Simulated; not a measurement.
# HfN: a Hf vacancy, part 2 of 4

What does a Hf vacancy do to the electrons of HfN (P6_3/mmc host)? The defect is relaxed in a supercell and its densities are compared with the perfect crystal's.

DFT PBE, scalar-relativistic, plane waves, PAW. Earlier steps stand in the parts before.

## 3. Relaxing the defect cell

Atoms within 3.2 Å of the site are nudged at random by about 0.03 Å, and the nearest get small starting moments, so that symmetry and spin can break.

The input, input.yaml:

```yaml
crystal:
  lattice:
    - [-4.700862, 2.714044, 5.416768]
    - [4.700862, -2.714044, 5.416768]
    - [4.700862, 8.142132, -5.416767]
  atoms:
    - { symbol: Hf, position: [0.041667, 0.708333, 0.0] }
    - { symbol: Hf, position: [0.873340727, 0.0407124985, 0.1673767728] }
    - { symbol: Hf, position: [0.375289853, 0.546712656, 0.1668399948] }
    - { symbol: Hf, position: [0.208334, 0.875, 0.333333] }
    - { symbol: Hf, position: [0.7065878121, 0.3758102249, 0.3307634691] }
    - { symbol: Hf, position: [0.541667, 0.708333, 0.5] }
    - { symbol: Hf, position: [0.041667, 0.208333, 0.5] }
    - { symbol: Hf, position: [0.875, 0.541666, 0.666667] }
    - { symbol: Hf, position: [0.3715956615, 0.0380625658, 0.6667574019] }
    - { symbol: Hf, position: [0.2062101479, 0.3803489731, 0.8361189439] }
    - { symbol: Hf, position: [0.7077241531, 0.8737077753, 0.8324463255] }
    - { symbol: Hf, position: [0.958333, 0.291667, 0.0] }
    - { symbol: Hf, position: [0.458333, 0.791667, 0.0] }
    - { symbol: Hf, position: [0.291666, 0.125, 0.166667] }
    - { symbol: Hf, position: [0.791666, 0.625, 0.166667] }
    - { symbol: Hf, position: [0.625, 0.958334, 0.333333] }
    - { symbol: Hf, position: [0.125, 0.458334, 0.333333] }
    - { symbol: Hf, position: [0.958333, 0.791667, 0.5] }
    - { symbol: Hf, position: [0.458333, 0.291667, 0.5] }
    - { symbol: Hf, position: [0.291666, 0.625, 0.666667] }
    - { symbol: Hf, position: [0.791666, 0.125, 0.666667] }
    - { symbol: Hf, position: [0.625, 0.458334, 0.833333] }
    - { symbol: Hf, position: [0.125, 0.958334, 0.833333] }
    - { symbol: "N", position: [0.0, 0.0, 0.0] }
    - { symbol: "N", position: [0.5019823977, 0.4994737995, -0.0006582306], spin: 0.5 }
    - { symbol: "N", position: [0.333333, 0.833333, 0.166667] }
    - { symbol: "N", position: [0.834568258, 0.325761943, 0.1625952195], spin: 0.5 }
    - { symbol: "N", position: [0.666667, 0.666667, 0.333333] }
    - { symbol: "N", position: [0.166667, 0.166667, 0.333333] }
    - { symbol: "N", position: [0.0, 0.5, 0.5] }
    - { symbol: "N", position: [0.5, 0.0, 0.5] }
    - { symbol: "N", position: [0.333333, 0.333333, 0.666667] }
    - { symbol: "N", position: [0.833333, 0.833333, 0.666667] }
    - { symbol: "N", position: [0.6661705891, 0.1613311459, 0.8293035407], spin: 0.5 }
    - { symbol: "N", position: [0.166667, 0.666667, 0.833333] }
    - { symbol: "N", position: [0.2535683408, 0.2488385979, -0.0016690395], spin: 0.5 }
    - { symbol: "N", position: [0.75, 0.75, 0.0] }
    - { symbol: "N", position: [0.5769401197, 0.0794282641, 0.1627553115], spin: 0.5 }
    - { symbol: "N", position: [0.083333, 0.583333, 0.166667] }
    - { symbol: "N", position: [0.916667, 0.916667, 0.333333] }
    - { symbol: "N", position: [0.416667, 0.416667, 0.333333] }
    - { symbol: "N", position: [0.25, 0.75, 0.5] }
    - { symbol: "N", position: [0.75, 0.25, 0.5] }
    - { symbol: "N", position: [0.583333, 0.583333, 0.666667] }
    - { symbol: "N", position: [0.083333, 0.083333, 0.666667] }
    - { symbol: "N", position: [0.916667, 0.416667, 0.833333] }
    - { symbol: "N", position: [0.4207066636, 0.9114402249, 0.8316327984], spin: 0.5 }
magnetization:
  spin_polarized: true
basis:
  ecutwfc: 420
  fft_grid_basis: typed
kpoints:
  mp_grid: { grid: [2, 2, 2] }
hamiltonian:
  xc: pbe
  pseudopotentials: { kind: paw }
scf:
  occupations: { method: gaussian, width: 0.05 }
output:
  forces: true
  stress: false
  eigenvalues: false
  bader: false
  write_density: false
  volumetric_format: npy
  populations: true
relax:
  adjacent_minimum: "off"
  max_steps: 30
  f_tol: 0.05
```

Launch:

```
> dft run input.yaml --threads 8 --pin off --max-ram 16384MiB --backend cpu --events-out ev --progress --plain --runs-dir out
```

What it wrote:

```text
settings of this run that can trade accuracy for cost: output.eigenvalues: false. Do not mix this run's numbers with those of runs without the same settings; the input reference describes each key
Warning: RAYON_NUM_THREADS=8 ignored (pool sized by the plan → 8); use --threads N
Engine: dft, aarch64-unknown-linux-gnu
Pseudopotentials: kind: paw
Pseudopotential: Hf, paw, valence charge 26, recommended cutoff 420 eV (normal), Hf.paw
Pseudopotential: N, paw, valence charge 5, recommended cutoff 420 eV (normal), N.paw
Functional definition: PBE
  parameter kappa = 0.804
  parameter beta = 0.06672455060314922
  exchange = pbe_x(kappa = kappa, mu = beta*pi^2/3)
  correlation = pbe_c(beta = beta)
Crystal: 47 atoms, lattice volume = 552.872 Å³
Basis set: ecut = 420 eV, 10751 PW (Γ), exchange–correlation on 108×108×150 points (8 copies of the dense FFT grid, shifted against one another)
Bands: 433, of which v1, the nominal top of the filled ones, is band 359 counted from 1 (358 counted from 0)
Symmetry: 1 space group operations
Space group: P1 (ITA 1), of the structure as read, at distance tolerance 8.2e-5 Å
Magnetic group: BNS 1.1 (UNI 1), of the structure as read, at distance tolerance 8.2e-5 Å
k-points: 8
Non-local potential: Hf, projectors of the file, l = 0: 3, l = 1: 2, l = 2: 2, l = 3: 3
Non-local potential: N, projectors of the file, l = 0: 2, l = 1: 2, l = 2: 1
PAW form: soft (Blöchl's): semilocal exchange-correlation on the pseudo side does not see the compensation charge
PAW one-centre angular grid: Hf, 590 points (default); XC on 64 Gauss nodes
PAW one-centre angular grid: N, 110 points (default); XC on 64 Gauss nodes
Initial density: superposition of atomic densities (chi_scale 0.1, normalization cell, long waves kept (reshape's long-wave potential 0.25 eV rms))
Starting moments: Σ|m| = 3 μB on 6 of 47 sites
Initial wavefunctions: pseudopotential atomic-orbital guess
Functional: x = pbe(κ = 0.804, μ = 0.2195149727645171), c = pbe(β = 0.06672455060314922)
SCF iter   1: F=—  HF=-370874.313448 eV  |F-HF|=—  |Δ(HF+E_count)|=         —  Δρ=3.45e-2 (↑3.45e-2 ↓2.76e-2)  dr2=4.44e1  dr2_m=3.31e-1  M=0.618 μB ∫|m|=1.379 μB  β_m=0.30  ethr=3.10e-3  ⟨swp⟩=5.4  Hψ=20199  notcnv=0  defer=646
Mixer restart at iter 1: flushing history
preconditioner: auto → Kerker (q_TF=auto, 2.850 Å⁻¹)  [metal: Δε(μ)=0.006 eV  Ē_g=18.089 eV  σ=0.050 eV  W_gap=0.06  n_scr=204 (ndim 8)  ℏωp=40.9 eV  f_vac=0.007  D(μ)=15.78/eV (n_scr^D=102)]
spin=Collinear: Kerker preconditioning applied to the charge; magnetization (m = ρ↑ − ρ↓) channel mixes plain (no charge-response kernel on spin).
SCF iter   2: F=—  HF=-370872.855564 eV  |F-HF|=—  |Δ(HF+E_count)|=    1.46e0  Δρ=2.30e-2 (↑2.30e-2 ↓1.95e-2)  dr2=2.26e1  dr2_m=2.27e-1  M=0.412 μB ∫|m|=1.143 μB  β_m=0.55  ethr=3.10e-3  ⟨swp⟩=1.9  Hψ=8019  notcnv=0  defer=878
SCF iter   3: F=—  HF=-370879.526498 eV  |F-HF|=—  |Δ(HF+E_count)|=    6.67e0  Δρ=1.11e-2 (↑7.54e-3 ↓1.11e-2)  dr2=3.13e0  dr2_m=3.99e-2  M=0.090 μB ∫|m|=0.457 μB  β_m=0.78  ethr=3.10e-3  ⟨swp⟩=2.0  Hψ=7201  notcnv=0  defer=1032
SCF iter   4: F=—  HF=-370881.088758 eV  |F-HF|=—  |Δ(HF+E_count)|=    1.56e0  Δρ=4.14e-3 (↑4.14e-3 ↓3.92e-3)  dr2=4.25e-1  dr2_m=4.38e-4  M=-0.015 μB ∫|m|=0.114 μB  β_m=0.68  ethr=4.36e-4  ⟨swp⟩=2.8  Hψ=12205  notcnv=0  defer=1002
SCF iter   5: F=—  HF=-370881.037091 eV  |F-HF|=—  |Δ(HF+E_count)|=   5.17e-2  Δρ=2.45e-3 (↑2.45e-3 ↓2.31e-3)  dr2=1.92e-1  dr2_m=1.34e-4  M=-0.025 μB ∫|m|=0.090 μB  β_m=0.71  ethr=5.91e-5  ⟨swp⟩=2.0  Hψ=12838  notcnv=0  defer=1002
SCF iter   6: F=—  HF=-370881.098230 eV  |F-HF|=—  |Δ(HF+E_count)|=         —  Δρ=1.22e-3 (↑1.22e-3 ↓1.22e-3)  dr2=1.03e-1  dr2_m=2.05e-5  M=-0.040 μB ∫|m|=0.063 μB  β_m=0.71  ethr=2.68e-5  ⟨swp⟩=2.0  Hψ=10927  notcnv=0  defer=1002
SCF iter   7: F=—  HF=-370881.099152 eV  |F-HF|=—  |Δ(HF+E_count)|=   9.22e-4  Δρ=8.63e-4 (↑7.39e-4 ↓8.63e-4)  dr2=5.42e-2  dr2_m=9.51e-5  M=-0.046 μB ∫|m|=0.058 μB  β_m=0.86  ethr=1.43e-5  ⟨swp⟩=2.0  Hψ=7319  notcnv=0  defer=1002
SCF iter   8: F=—  HF=-370881.103234 eV  |F-HF|=—  |Δ(HF+E_count)|=   4.08e-3  Δρ=3.72e-4 (↑3.33e-4 ↓3.72e-4)  dr2=1.07e-2  dr2_m=1.91e-5  M=-0.051 μB ∫|m|=0.058 μB  β_m=0.85  ethr=7.55e-6  ⟨swp⟩=2.0  Hψ=10916  notcnv=0  defer=1002
SCF iter   9: F=—  HF=-370881.104003 eV  |F-HF|=—  |Δ(HF+E_count)|=   7.69e-4  Δρ=2.61e-4 (↑2.61e-4 ↓2.52e-4)  dr2=2.80e-3  dr2_m=3.71e-6  M=-0.055 μB ∫|m|=0.061 μB  β_m=0.68  ethr=1.49e-6  ⟨swp⟩=2.0  Hψ=12682  notcnv=0  defer=1002
SCF iter  10: F=—  HF=-370881.102723 eV  |F-HF|=—  |Δ(HF+E_count)|=   1.28e-3  Δρ=1.18e-4 (↑1.17e-4 ↓1.18e-4)  dr2=4.77e-4  dr2_m=1.86e-6  M=-0.058 μB ∫|m|=0.063 μB  β_m=0.84  ethr=3.90e-7  ⟨swp⟩=2.0  Hψ=12678  notcnv=0  defer=1002
SCF iter  11: F=—  HF=-370881.102830 eV  |F-HF|=—  |Δ(HF+E_count)|=   1.07e-4  Δρ=4.63e-5 (↑4.50e-5 ↓4.63e-5)  dr2=7.55e-5  dr2_m=4.37e-7  M=-0.063 μB ∫|m|=0.069 μB  β_m=0.92  ethr=6.64e-8  ⟨swp⟩=2.0  Hψ=12678  notcnv=0  defer=1002
SCF iter  12: F=-370881.102838 eV  HF=-370881.102856 eV  |F-HF|=1.79e-5  |Δ(HF+E_count)|=   2.61e-5  Δρ=2.21e-5 (↑2.21e-5 ↓2.12e-5)  dr2=1.41e-5  dr2_m=3.35e-7  M=-0.068 μB ∫|m|=0.074 μB  ethr=8.70e-9  ⟨swp⟩=3.1  Hψ=29232  notcnv=0
SCF 1 converged in 12 iterations: F = -370881.102838 eV  dr2 = 1.41e-5
relax step   1: F+E_penalty+E_count = -370881.10283791 eV  Δ(F+E_penalty+E_count) = +0.000e0 eV  max|allowed force component| = 1.690e0 eV/Å  Δτ_max = 0.0000 Å  (12 SCF iters, dr2 threshold 6.25e-5 eV, accepted)
[... 18 lines left out ...]
relax step   2: F+E_penalty+E_count = -370881.85403935 eV  Δ(F+E_penalty+E_count) = -7.512e-1 eV  max|allowed force component| = 1.069e0 eV/Å  Δτ_max = 0.1969 Å  (8 SCF iters, dr2 threshold 1.00e-4 eV, accepted)
[... 11 lines left out ...]
relax step   3: F+E_penalty+E_count = -370882.16912533 eV  Δ(F+E_penalty+E_count) = -3.151e-1 eV  max|allowed force component| = 1.836e-1 eV/Å  Δτ_max = 0.0802 Å  (7 SCF iters, dr2 threshold 7.14e-5 eV, accepted)
[... 12 lines left out ...]
relax step   4: F+E_penalty+E_count = -370882.18174978 eV  Δ(F+E_penalty+E_count) = -1.262e-2 eV  max|allowed force component| = 3.414e-2 eV/Å  Δτ_max = 0.0152 Å  (8 SCF iters, accepted)
SCF converged after 8 iterations
Magnetization: -0.0000 μB (359.0000 up, 359.0000 down)
Absolute magnetization: 0.0000 μB (∫|ρ↑−ρ↓|, with the PAW one-centre terms)
Spin contamination: 0.0000 ħ² per cell (⟨S²⟩ above its minimum at these occupations)
Per-site moments (μB) at R_I (Å): [(6.254231798469622e-7, 0.9352877076620227), (2.8577113266255153e-7, 0.9104566421235831), (2.826723681513018e-7, 0.9070598372553292), (2.7591852780790844e-7, 0.9257067055079823), (1.3596253763720507e-7, 0.905437033574687), (2.2281965219890384e-7, 0.9330505836221653), (2.1301194108621432e-7, 0.9327213604317299), (2.6576783327971887e-7, 0.9258315676168516), (1.3668631857042798e-7, 0.9052326552139455), (2.738374821685979e-7, 0.9072310830626867), (2.5982197374762195e-7, 0.9105624082427527), (-7.199415046591539e-7, 0.9115678907304785), (-7.722734852166409e-7, 0.9118512640247362), (-7.138118360627705e-7, 0.9155184678777794), (-7.959230757600294e-7, 0.9163665626646195), (-4.41073950157152e-7, 0.9097406677457803), (-4.59592323154651e-7, 0.9099534607901332), (-1.8235509250170586e-7, 0.9314066408379686), (-1.6077336905305478e-7, 0.9315003334058999), (-4.447298535926789e-7, 0.9094688839262692), (-4.156542484240868e-7, 0.9093370643956741), (-7.007249692474718e-7, 0.9161433852126932), (-7.405992701471118e-7, 0.9164197417646114), (-7.586950935725962e-9, 0.9320187120746753), (7.098309372787889e-8, 0.9072310830626867), (-1.498706770947891e-8, 0.9257067055079823), (1.4828231995988894e-8, 0.9056221256173044), (-1.856607276913589e-7, 0.9292936639875392), (-1.6832442295891648e-7, 0.9273498478253743), (7.102063683684489e-8, 0.92746063945274), (5.6734935167150994e-8, 0.927021462580714), (-2.1357504625674518e-7, 0.9292544392388874), (-1.5826487069029273e-7, 0.9273106849357287), (-2.7703327008339458e-8, 0.9052326552139455), (-3.5750147899852783e-9, 0.9258663985504216), (6.76130491224972e-8, 0.9070598372553292), (1.20635417987763e-8, 0.9320390778444545), (-3.481575274206372e-9, 0.905437033574687), (-4.023560471173792e-9, 0.9258812603303137), (-1.5600103985417542e-7, 0.927303261962022), (-2.3206524956578117e-7, 0.9293294507373242), (5.2795134440824997e-8, 0.926953008292263), (4.103136582114561e-8, 0.9273073552964706), (-1.5930121105041448e-7, 0.9271644131108511), (-2.1750315530839913e-7, 0.9293351022441675), (-1.7442254614469348e-8, 0.9258315676168516), (1.5148266049876876e-8, 0.905320253390644)]
Free energy (F): -370882.181750 eV
Harris-Foulkes:  -370882.181750 eV  (|F-HF|=2.90e-8)
Internal energy: -370882.165945 eV  (E = F + TS)
E sigma→0 (E₀):  -370882.173847 eV
Entropy (-TS):   -0.015805 eV (-0.336 meV/atom)
Fermi energy:    22.288093 eV
--- Per-component energies (eV) ---
  E_band       = 3554.656467
  E_kinetic    = 12933.267388
  E_local      = -114255.313354  (includes V_loc(G=0)·N_el)
  E_nonlocal   = -27514.604354
  E_hartree    = 54061.712745
  E_xc         = -8378.220285
  E_vxc        = -8007.207797  (∫ρ·V_xc dr)
  E_paw        = -162389.424274  (= ΣΔE_a)
  E_vpaw       = 32275.101213  (= ΣTr[D̂ρ^β])
  E_aug_tail   = 0.002298  (compensation charges beyond the density's cutoff)
  E_ewald      = -125339.586109
  E_smearing   = -0.015805  (= −TS)
  E_closure    = -0.000000  (closes the sum)
  Σ components = -370882.181750   (vs F -370882.181750, Δ=0.00e0)
--- Forces (eV/Å), atoms counted from 1 ---
  atom   1  Hf     0.01230453    -0.01660075     0.00268408
  atom   2  Hf     0.01710402     0.02098663    -0.00188409
  atom   3  Hf    -0.00879022    -0.01770228     0.01023813
  atom   4  Hf     0.01302949    -0.01563439    -0.00307232
  atom   5  Hf    -0.02048409    -0.00479297     0.00838404
  atom   6  Hf    -0.00345024    -0.00642509    -0.00442049
  atom   7  Hf    -0.00806625     0.00419205     0.00697868
  atom   8  Hf     0.01972881     0.00146305     0.00535944
  atom   9  Hf    -0.00742302     0.00655852    -0.00226072
  atom  10  Hf     0.01854412     0.02006455    -0.00473795
  atom  11  Hf    -0.01554082    -0.02585886    -0.00424957
  atom  12  Hf    -0.01372348     0.00681216    -0.01450171
  atom  13  Hf    -0.01039444    -0.00023237     0.02833966
  atom  14  Hf     0.00282566    -0.00550540    -0.01934584
  atom  15  Hf    -0.01669015    -0.02097994    -0.01306951
  atom  16  Hf    -0.02977611    -0.01037808    -0.01224256
  atom  17  Hf    -0.03414216    -0.01351573     0.00724345
  atom  18  Hf    -0.00122250    -0.00365792     0.00033825
  atom  19  Hf    -0.00331612     0.00291948    -0.00194404
  atom  20  Hf     0.00018779     0.02542656    -0.02198607
  atom  21  Hf    -0.00573557     0.02593302     0.02273097
  atom  22  Hf     0.01271328     0.00779252     0.00424405
  atom  23  Hf     0.00797264     0.02275793     0.00737297
  atom  24  N     -0.02883830     0.01989902    -0.00374149
  atom  25  N     -0.00272915    -0.00035747    -0.00605407
  atom  26  N     -0.01253639    -0.01800616     0.00293323
  atom  27  N      0.01245153    -0.00954148     0.00079037
  atom  28  N      0.01529956     0.01801361    -0.01117081
  atom  29  N     -0.00171632    -0.00130435     0.00750779
  atom  30  N      0.00184965    -0.01191018     0.00329036
  atom  31  N      0.01529296     0.01387039    -0.00305991
  atom  32  N     -0.00516780    -0.02479820    -0.01611672
  atom  33  N      0.00857001    -0.01091765    -0.00210616
  atom  34  N      0.02258573     0.00703563    -0.00573490
  atom  35  N      0.01041831     0.01818164     0.00347155
  atom  36  N      0.00166817    -0.00651831     0.00339787
  atom  37  N     -0.03224662     0.02030457     0.00361600
  atom  38  N      0.01022038    -0.01482564    -0.00035881
  atom  39  N     -0.01580602    -0.01659051     0.00177977
  atom  40  N      0.01713979     0.01395474    -0.00358386
  atom  41  N      0.01861149     0.01467817     0.01711217
  atom  42  N      0.01124499     0.00890127     0.00521936
  atom  43  N     -0.00251767    -0.01862501    -0.00397814
  atom  44  N      0.00746198     0.00004794    -0.00481011
  atom  45  N     -0.00450838    -0.02318071     0.01420562
  atom  46  N      0.00751206     0.01447969    -0.00668061
  atom  47  N      0.02008389     0.00358615     0.00387339
  max |Σ_I F_I| component: 9.69e-7 eV/Å
--- Relaxed structure (4 steps of the walk, 4 accepted, 0 SCFs on fresh bases) ---
  F+E_penalty+E_count = -370882.18174978 eV   max|allowed force component| = 3.414e-2 eV/Å
  atoms:
    - { symbol: Hf, position: [0.040335089721275086, 0.7091927081429243, -0.0002815190946822421] }
    - { symbol: Hf, position: [0.869861638502867, 0.047567258267380785, 0.1675253189423155] }
    - { symbol: Hf, position: [0.37392824927700463, 0.535470844302181, 0.15970190769702888] }
    - { symbol: Hf, position: [0.2077585519839457, 0.8748478139415804, 0.33271097596860444] }
    - { symbol: Hf, position: [0.7087064914775032, 0.36818595805690324, 0.3271261178251949] }
    - { symbol: Hf, position: [0.5415006008825307, 0.7068884203175185, 0.49847637599123584] }
    - { symbol: Hf, position: [0.04254531684955598, 0.20802706224129577, 0.5008922520013903] }
    - { symbol: Hf, position: [0.8746865989358089, 0.5416920901874978, 0.6666215602772375] }
    - { symbol: Hf, position: [0.3813433915909734, 0.04073592099220813, 0.6722545423551304] }
    - { symbol: Hf, position: [0.21402838489086887, 0.3754809258512376, 0.839616988869522] }
    - { symbol: Hf, position: [0.7019836009165131, 0.8796713068516775, 0.8318061168325546] }
    - { symbol: Hf, position: [0.944934818264824, 0.2924480302170281, -0.0003193463703883015] }
    - { symbol: Hf, position: [0.4570113206964522, 0.8044545021781446, -0.00031860016753869347] }
    - { symbol: Hf, position: [0.2934723663731928, 0.12504983967979674, 0.16117846470982464] }
    - { symbol: Hf, position: [0.7861999756485625, 0.6178847890741347, 0.16134719485853924] }
    - { symbol: Hf, position: [0.6260684673353467, 0.9545917312938037, 0.33492847625498867] }
    - { symbol: Hf, position: [0.13020679521979614, 0.4587465197715287, 0.33497242583666964] }
    - { symbol: Hf, position: [0.9583118592931895, 0.7911941973236227, 0.49966914886627783] }
    - { symbol: Hf, position: [0.4582596224680355, 0.29122303580396336, 0.49964412755484866] }
    - { symbol: Hf, position: [0.2909227141962484, 0.6192776194941723, 0.6643998437166609] }
    - { symbol: Hf, position: [0.7949215630429893, 0.12335385058480876, 0.6644188237129539] }
    - { symbol: Hf, position: [0.6245605779514104, 0.45610906856997824, 0.8381098571997722] }
    - { symbol: Hf, position: [0.13167464327081496, 0.9632851179859441, 0.8380083467681207] }
    - { symbol: N, position: [-0.005112791172575403, 0.0021620946754250994, -0.0003568821994800063] }
    - { symbol: N, position: [0.4955005493445838, 0.5121697038995753, -0.0002966879273681895] }
    - { symbol: N, position: [0.3328517011699174, 0.8327931302509706, 0.16768085189282703] }
    - { symbol: N, position: [0.8441958115835165, 0.3371642087296376, 0.17439044371444307] }
    - { symbol: N, position: [0.666686976702481, 0.661939056041821, 0.33065060535682755] }
    - { symbol: N, position: [0.16731962218759674, 0.1651009131421619, 0.3326550386426995] }
    - { symbol: N, position: [-0.0003926638510004768, 0.49901247728502673, 0.4992170517282506] }
    - { symbol: N, position: [0.5000385501236189, -0.0004906446145974456, 0.5000593355188699] }
    - { symbol: N, position: [0.3358002886763492, 0.33091022297816725, 0.6686725270350657] }
    - { symbol: N, position: [0.8345425849771726, 0.8320385596463319, 0.6667153977050259] }
    - { symbol: N, position: [0.6694819300230473, 0.1623973902349507, 0.824845991568303] }
    - { symbol: N, position: [0.16486637694137518, 0.6647164692579547, 0.8316603684967718] }
    - { symbol: N, position: [0.23743148287304414, 0.2539892386010638, -0.0003250073289423148] }
    - { symbol: N, position: [0.7473015580741179, 0.7546461171312927, -0.0003470820858331176] }
    - { symbol: N, position: [0.5870860406100058, 0.08001623762630769, 0.17439894440128717] }
    - { symbol: N, position: [0.08469163736012858, 0.5846610994201991, 0.16768641087230612] }
    - { symbol: N, position: [0.9173638152728658, 0.9149881553627555, 0.33250028608436155] }
    - { symbol: N, position: [0.418563557343403, 0.41371750762937076, 0.3306729650863242] }
    - { symbol: N, position: [0.25041618866932414, 0.7498757410335108, 0.5001062604193898] }
    - { symbol: N, position: [0.7500062754782967, 0.24946461936356368, 0.49926225837760635] }
    - { symbol: N, position: [0.5844819748515092, 0.5820915789466712, 0.6666655309126734] }
    - { symbol: N, position: [0.08757428425958652, 0.08271751926242826, 0.6686705683792561] }
    - { symbol: N, position: [0.916791110630687, 0.41665789143124193, 0.8317210034583942] }
    - { symbol: N, position: [0.41230622258123883, 0.9051797704348373, 0.8248669272846771] }
--- Löwdin populations: 47 sites ---
  site symbol       q [e]    m [muB]
     0     Hf     25.2748     0.0000
     1     Hf     25.2060     0.0000
     2     Hf     25.2046     0.0000
     3     Hf     25.2672     0.0000
     4     Hf     25.2080     0.0000
     5     Hf     25.2783     0.0000
     6     Hf     25.2781     0.0000
     7     Hf     25.2673     0.0000
     8     Hf     25.2079     0.0000
     9     Hf     25.2045     0.0000
    10     Hf     25.2061     0.0000
    11     Hf     25.2477    -0.0000
    12     Hf     25.2477    -0.0000
    13     Hf     25.2599    -0.0000
    14     Hf     25.2600    -0.0000
    15     Hf     25.2670    -0.0000
    16     Hf     25.2670    -0.0000
    17     Hf     25.2791    -0.0000
    18     Hf     25.2789    -0.0000
    19     Hf     25.2670    -0.0000
    20     Hf     25.2671    -0.0000
    21     Hf     25.2601    -0.0000
    22     Hf     25.2601    -0.0000
    23      N      5.6617    -0.0000
    24      N      5.6565     0.0000
    25      N      5.6568    -0.0000
    26      N      5.6484     0.0000
    27      N      5.6567    -0.0000
    28      N      5.6601    -0.0000
    29      N      5.6529     0.0000
    30      N      5.6528     0.0000
    31      N      5.6567    -0.0000
    32      N      5.6597    -0.0000
    33      N      5.6482     0.0000
    34      N      5.6567     0.0000
    35      N      5.6563     0.0000
    36      N      5.6616    -0.0000
    37      N      5.6482     0.0000
    38      N      5.6565     0.0000
    39      N      5.6598    -0.0000
    40      N      5.6565    -0.0000
    41      N      5.6528     0.0000
    42      N      5.6527     0.0000
    43      N      5.6597    -0.0000
    44      N      5.6566    -0.0000
    45      N      5.6567    -0.0000
    46      N      5.6483     0.0000
  spilling = 0.002093 (of n_electrons = 718.000000)
settings of this run that can trade accuracy for cost: output.eigenvalues: false. Do not mix this run's numbers with those of runs without the same settings; the input reference describes each key
```

Run time: 4.5 min. Hardware: 8 threads of Arm Neoverse V1, shared host; peak memory 8.5 GiB.

```csv
step,energy from step 1 (eV),largest force component (eV/Å)
1,0.000,1.690
2,-0.751,1.069
3,-1.066,0.184
4,-1.079,0.034
```

[end of part 2 of 4]
